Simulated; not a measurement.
# TmB4: one candidate of a structure search

Where does this trial cell of TmB4 go when cell and atoms are let free?

Computed with an electronic-structure code (DFT PBE, scalar-relativistic, plane waves, PAW; 4f electrons in the core of a trivalent norm-conserving potential, unless a step's input says otherwise).

**1. The system as given**

Symmetry: Im-3m, No. 229, cubic system. The conventional cell has a = 4.749 Å, b = 4.749 Å, c = 4.749 Å, α = 90.00°, β = 90.00°, γ = 90.00°. Tm (site symmetry m-3m) has 8 B at 2.06 Å in its first shell of neighbours. B (site symmetry -3m) is surrounded by 2 Tm at 2.06 Å.

As a file:

```xyz
5
Lattice="-2.3745 2.3745 2.3745 2.3745 -2.3745 2.3745 2.3745 2.3745 -2.3745" Properties=species:S:1:pos:R:3 pbc="T T T"
Tm    0.0000    0.0000    0.0000
B     1.1873    1.1873   -1.1873
B     1.1873   -1.1873    1.1873
B    -1.1873    1.1873    1.1873
B     1.1873    1.1873    1.1873
```

The cell is invented: species swapped into a database cell of MnGa4 (Im-3m, No. 229), with Tm on the Mn sites and B on the Ga sites. Its size is a rough estimate.

**2. Probe: one point on a coarse mesh**

File input.yaml:

```yaml
crystal:
  lattice:
    - [-2.37454479, 2.37454479, 2.37454479]
    - [2.37454479, -2.37454479, 2.37454479]
    - [2.37454479, 2.37454479, -2.37454479]
  atoms:
    - { symbol: Tm, position: [0.0, 0.0, 0.0] }
    - { symbol: B, position: [0.0, 0.0, 0.5] }
    - { symbol: B, position: [0.0, 0.5, 0.0] }
    - { symbol: B, position: [0.5, 0.0, 0.0] }
    - { symbol: B, position: [0.5, 0.5, 0.5] }
basis:
  ecutwfc: 690
kpoints:
  mp_grid: { grid: [6, 6, 6] }
hamiltonian:
  xc: pbe
  pseudopotentials:
    kind: paw
    paw: { Tm: "pseudopotentials/pbe/nc/lanthanide_3plus/Tm.nc.paw" }
scf:
  occupations: { method: gaussian, width: 0.1 }
  lower_state_search: "off"
output:
  forces: true
  stress: true
  eigenvalues: true
```

Run with:

```console
> dft run input.yaml --threads 1 --pin off --max-ram 2560MiB --backend cpu --events-out ev --progress --plain --runs-dir out
```

The log of the run, shortened:

```text
Warning: RAYON_NUM_THREADS=1 ignored (pool sized by the plan → 1); use --threads N
Tm: read from a norm-conserving record beside PAW files; such a site has no one-centre terms, and under a hybrid no exact exchange with its core (scaled_semilocal), whatever hamiltonian.pseudopotentials.frozen_core_exchange says
[...]
Pseudopotentials: kind: paw
Pseudopotential: Tm, nc, valence charge 11, recommended cutoff 680.284656 eV (normal), <dir>
Pseudopotential: B, paw, valence charge 3, recommended cutoff 420 eV (normal), B.paw
Functional definition: PBE
[...]
Crystal: 5 atoms, lattice volume = 53.555 Å³
Basis set: ecut = 690 eV, 2171 PW (Γ), exchange–correlation on 72×72×72 points (8 copies of the dense FFT grid, shifted against one another)
[...]
Fermi energy:    9.625746 eV
[...]
--- Forces (eV/Å), atoms counted from 1 ---
  atom   1  Tm    -0.00000000     0.00000000    -0.00000000
  atom   2  B     -0.00000000     0.00000000    -0.00000000
  atom   3  B      0.00000000    -0.00000000     0.00000000
  atom   4  B      0.00000000    -0.00000000    -0.00000000
  atom   5  B      0.00000000     0.00000000     0.00000000
[...]
--- Stress (GPa, compression-positive) ---
       41.898366       0.000000       0.000000
        0.000000      41.898366       0.000000
        0.000000      -0.000000      41.898366
  P = ⅓ Tr σ = 41.8984 GPa (418.984 kbar)
--- Band table (eV; the first three rows and the last of 16) ---
  k-point 0: bands = ["-39.3799", "-13.3681", "-13.3681", "-13.3681", "-0.8676", "5.5792", "5.5792", "5.5792", "8.1769", "8.1769", "8.1769", "11.3122", "11.3122", "11.3122", "12.3775", "12.3775", "16.9348"]
[...]
```

It took 2 s on 1 thread of Arm Neoverse V1, shared host; peak memory 0.29 GiB.

Read-out: pressure 41.9 GPa, largest force 0.00 eV/Å, gap on this mesh none (metal). A cheap, loose relaxation comes first.

[end of part 1 of 3]
